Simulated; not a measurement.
# CHBF4O: reading failed and doubtful runs

Aim: try 3 inputs for CHBF4O as typed, read how each ends, and find what has to change.

Computed with an electronic-structure code, Gaussian basis. Level: the settings change from run to run.

## 1. The geometry

The geometry comes from an earlier relaxation with PBE0-D4 in a triple-zeta def2 set; it is a stationary point, not always the lowest conformer.

SMILES `FBOC(F)(F)F`, 8 atoms, charge 0, spin multiplicity 1.

Atoms are counted from 1 here; the program's logs count them from 0.

Bond lengths: F1–B2 1.311 Å, B2–O3 1.369 Å, B2–H8 1.189 Å, O3–C4 1.351 Å, C4–F5 1.320 Å, C4–F6 1.332 Å, C4–F7 1.332 Å. Angles: F1–B2–O3 115.5°, F1–B2–H8 121.4°, O3–B2–H8 123.1°, B2–O3–C4 121.9°, O3–C4–F5 108.7°, O3–C4–F6 111.6°, O3–C4–F7 111.6°, F5–C4–F6 108.5°, F5–C4–F7 108.5°, F6–C4–F7 107.8°.

## 2. Input 1

in.yaml reads:

```yaml
crystal:
  periodic: [false, false, false]
  atoms:
    - {symbol: F, position_ang: [-1.701948, -4.167800, -1.741255]}
    - {symbol: B, position_ang: [-0.300352, -2.478009, -0.592900]}
    - {symbol: O, position_ang: [-1.139291, -0.036893, -0.755060]}
    - {symbol: C, position_ang: [0.117459, 1.898387, 0.338506]}
    - {symbol: F, position_ang: [-1.115142, 4.017276, -0.124474]}
    - {symbol: F, position_ang: [0.288319, 1.601954, 2.832533]}
    - {symbol: F, position_ang: [2.454541, 2.118453, -0.570839]}
    - {symbol: H, position_ang: [1.570458, -3.061460, 0.508044]}
basis:
  gaussian: {orbitals: def2-SVP}
hamiltonian: {xc: {name: BHLYP}, pseudopotentials: {relativity: scalar}}
```

Started as:

```
$ dft run in.yaml --threads 4 --pin off --events-out ev --progress --plain --max-ram 10444MiB
```

Standard output:

```text
Functional definition: BHLYP
  name "BHLYP"
  cite "Becke, J. Chem. Phys. 98, 1372 (1993) doi:10.1063/1.464304"
  cite "Becke, Phys. Rev. A 38, 3098 (1988) doi:10.1103/PhysRevA.38.3098"
  cite "Lee, Yang & Parr, Phys. Rev. B 37, 785 (1988) doi:10.1103/PhysRevB.37.785"
  parameter a = 0.5
  exchange = (1 - a)*b88_x + a*exact_x
  correlation = lyp_c
986 factors; integrals over basis functions are off by at most 6.7e-4 eV
mean field evaluation 1: about -14567.6732 eV, gradient 9.5e1 eV
mean field evaluation 2: about -13485.1832 eV, gradient 4.2e2 eV
mean field evaluation 4: about -14167.9331 eV, gradient 2.7e2 eV
mean field evaluation 8: about -14599.2455 eV, gradient 9.1e0 eV
mean field evaluation 16: about -14600.0883 eV, gradient 1.5e0 eV
mean field evaluation 32: about -14599.8629 eV, gradient 3.8e0 eV
mean field -14600.10176801 eV, -536.5438436701 hartree, gradient 1.1e-5 eV, S^2 0.000000; 4 other end points of the search recorded, 0 dependent functions left out
reference -14600.10192754 eV, -536.5438495325 hartree; 28, 28 occupied and 75, 75 virtual orbitals, 986 factors
Total energy: -14600.10192754 eV, -536.5438495325 hartree
Relativity: scalar
```

Run time: 2.5 s. Hardware: 4 threads of Intel Xeon Platinum 8488C, shared host.

**Diagnosis.** It ended without an error, which proves nothing about the input. The coordinates are in bohr but typed as ångström. The shortest distance is 2.25 Å (B2–H8), against 1.19 Å in the relaxed molecule. Its energy is no property of the relaxed molecule. To mend it, take the coordinates from the file in ångström.

## 3. Input 2

in.yaml reads:

```yaml
crystal:
  periodic: [false, false, false]
  atoms:
    - {symbol: F, position_ang: [-0.900632, -2.205504, -0.921432]}
    - {symbol: B, position_ang: [-0.158940, -1.311306, -0.313749]}
    - {symbol: O, position_ang: [-0.602887, -0.019523, -0.399560]}
    - {symbol: C, position_ang: [0.062157, 1.004583, 0.179130]}
    - {symbol: F, position_ang: [-0.590107, 2.125850, -0.065869]}
    - {symbol: F, position_ang: [0.152572, 0.847717, 1.498911]}
    - {symbol: F, position_ang: [1.298887, 1.121037, -0.302075]}
    - {symbol: H, position_ang: [-0.600632, -2.155504, -0.921432]}
basis:
  gaussian: {orbitals: 6-31G, final_grid: {core_spheres: 8, valence_spheres: 7, degree: 23}}
hamiltonian: {xc: {name: RPBE}, dispersion: d3bjatm}
```

Launched as before.

Standard output:

```text
Functional definition: RPBE
  name "RPBE"
  cite "Hammer, Hansen & Nørskov, Phys. Rev. B 59, 7413 (1999) doi:10.1103/PhysRevB.59.7413"
  cite "Perdew, Burke & Ernzerhof, Phys. Rev. Lett. 77, 3865 (1996) doi:10.1103/PhysRevLett.77.3865"
  parameter kappa = 0.804
  parameter beta = 0.06672455060314922
  exchange = rpbe_x(kappa = kappa, mu = beta*pi^2/3)
  correlation = pbe_c(beta = beta)
852 factors; their error is unknown
mean field evaluation 1: about -14518.9391 eV, gradient 8.3e1 eV
mean field evaluation 2: about -14504.6385 eV, gradient 1.3e2 eV
mean field evaluation 4: about -14529.4023 eV, gradient 6.5e0 eV
mean field evaluation 8: about -14529.3669 eV, gradient 1.4e-1 eV
mean field evaluation 16: about -14529.3670 eV, gradient 1.2e-5 eV
mean field -14529.36695420 eV, -533.9443872080 hartree, gradient 1.2e-5 eV, S^2 0.000000; 0 other end points of the search recorded, 0 dependent functions left out
reference -14529.36697054 eV, -533.9443878086 hartree; 28, 28 occupied and 37, 37 virtual orbitals, 852 factors
Total energy: -14529.96833233 eV, -533.9664874469 hartree
```

Run time: 0.25 s. Hardware: 4 threads of Intel Xeon Platinum 8488C, shared host.

**Diagnosis.** It ended without an error, which proves nothing about the input. One atom was put on top of another. The shortest distance is 0.30 Å (F1–H8), against 1.19 Å in the relaxed molecule. Its energy is no property of the relaxed molecule. Cure: restore the atom's position.

## 4. Input 3

in.yaml reads:

```yaml
crystal:
  periodic: [false, false, false]
  atoms:
    - {symbol: F, position_ang: [-0.904457, -2.209027, -0.898967]}
    - {symbol: B, position_ang: [-0.102338, -1.326308, -0.261304]}
    - {symbol: O, position_ang: [-0.605494, 0.020110, -0.375348]}
    - {symbol: C, position_ang: [0.074259, 1.014327, 0.162706]}
    - {symbol: F, position_ang: [-0.587472, 2.130277, -0.045177]}
    - {symbol: F, position_ang: [0.164870, 0.850073, 1.512233]}
    - {symbol: F, position_ang: [1.334517, 1.114172, -0.245620]}
    - {symbol: H, position_ang: [0.832680, -1.627836, 0.254083]}
basis:
  gaussian: {orbitals: cc-pVTZ-rifit}
hamiltonian: {xc: {name: r2SCAN}}
accuracy: high
output: {forces: true}
```

Launched as before.

Standard output:

```text
Functional definition: r2SCAN
  name "r2SCAN"
  cite "Furness, Kaplan, Ning, Perdew & Sun, J. Phys. Chem. Lett. 11, 8208 (2020) doi:10.1021/acs.jpclett.0c02405"
  cite "Furness, Kaplan, Ning, Perdew & Sun, J. Phys. Chem. Lett. 11, 9248 (2020) doi:10.1021/acs.jpclett.0c03077"
  parent r2scan
  parameter k0 = 0.174
  parameter k1 = 0.065
  parameter a1 = 4.9479
  exchange = r2scan_x(k0 = k0, k1 = k1, a1 = a1)
  correlation = r2scan_c
Error: with its integrals the run needs 15.95 GiB of memory, and 10.19 GiB are given
refused for memory
```

Run time: 0.5 s. Hardware: 4 threads of Intel Xeon Platinum 8488C, shared host.

What is wrong: The program refused the input. The set cc-pVTZ-rifit is made for fitting, not for orbitals. Its coordinates are also moved off the relaxed structure. The message speaks of memory, but more memory would only let a meaningless calculation run. Cure: name an orbital basis such as cc-pVTZ, and keep the fitting set for the fitting key.

## 5. How the tries ended

```
input                 level      ended                                                        cause    time
    1        BHLYP/def2-SVP  converged            the coordinates are in bohr but typed as ångström   2.5 s
    2            RPBE/6-31G  converged                           one atom was put on top of another  0.25 s
    3  r2SCAN/cc-pVTZ-rifit    refused  the set cc-pVTZ-rifit is made for fitting, not for orbitals   0.5 s
```

2 converged, 1 refused. A refusal costs next to no computing time. The dangerous case is the input that converges on a wrong geometry, charge, spin, basis or grid: often only a look at the input shows it.
